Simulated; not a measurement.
Program: an electronic-structure code.

Input:

```yaml
accuracy: low
crystal:
  lattice:
    - [5.28833, 0.0, 0.0]
    - [1.738605, 5.811443, 0.0]
    - [0.001368, 3.1647, 5.176605]
  atoms:
    - { symbol: Li, position: [0.41732872, 0.00481736, 0.27513481] }
    - { symbol: Li, position: [0.54176574, 0.99496594, 0.81956406] }
    - { symbol: Li, position: [0.46153768, 0.54713367, 0.23308779] }
    - { symbol: Li, position: [0.61517838, 0.44256474, 0.748918] }
    - { symbol: V, position: [-0.02963162, 0.03865609, 0.48983055], spin: 1.5 }
    - { symbol: V, position: [0.00191864, -0.01728402, 0.00172849], spin: 1.5 }
    - { symbol: V, position: [0.00417255, 0.51522093, 0.47381337], spin: 1.5 }
    - { symbol: Cr, position: [0.0148392, 0.48969609, -0.01375961], spin: 1.5 }
    - { symbol: O, position: [0.20166909, 0.72529392, 0.38187335] }
    - { symbol: O, position: [0.79076266, 0.71405284, 0.67012282] }
    - { symbol: O, position: [0.2117819, 0.7565143, 0.85885981] }
    - { symbol: O, position: [0.75122664, 0.7408297, 0.20083712] }
    - { symbol: O, position: [0.23906756, 0.27628576, 0.33885661] }
    - { symbol: O, position: [0.75424954, 0.22614069, 0.65861822] }
    - { symbol: O, position: [0.22473868, 0.24605049, 0.87258307] }
    - { symbol: O, position: [0.83769709, 0.23636849, 0.13995017] }
magnetization:
  spin_polarized: true
basis:
  ecutwfc: 420.0
kpoints:
  mp_grid: { grid: [2, 2, 2] }
hamiltonian:
  xc: pbe
  dispersion: d3bj
scf:
  occupations: { method: fermi_dirac, width: 0.05 }
  lower_state_search: "off"
  max_iter: 3
md:
  timestep: 1
  n_steps: 25
  ensemble: nve
  temperature: 1950.0
  initial_velocities: maxwell_boltzmann
  seed: 972923
```

Run as:

```bash
$ dft run input.yaml --threads 1 --pin off --max-ram 3072MiB --backend cpu --events-out ev --progress --plain --runs-dir out
```

Question: Does this input run?

Answer: The run did not converge.

```
[...]
Error: did not converge after 3 iterations: dr2 = 7.46e1 (threshold 1.00e-7), under the density mixer `msr1`, which `scf.mixing.algorithm: auto` chose by the deck's other keys (type `scf.mixing.algorithm: msr1` to keep it); raise `scf.max_iter`, which need not help a stalled SCF, or adjust the mixing (`scf.mixing`) or, under a smearing, its width (`scf.occupations.width`, in either direction: another width is another result); this run sums exchange and correlation on more points than the dense …
```

The run behind this (16 atoms in its input, 3 SCF iterations) lasted 5.4 s of wall time on one thread of Arm Neoverse V2, with a peak memory of 0.53 GiB. The host was shared with other jobs. The program was a development build.
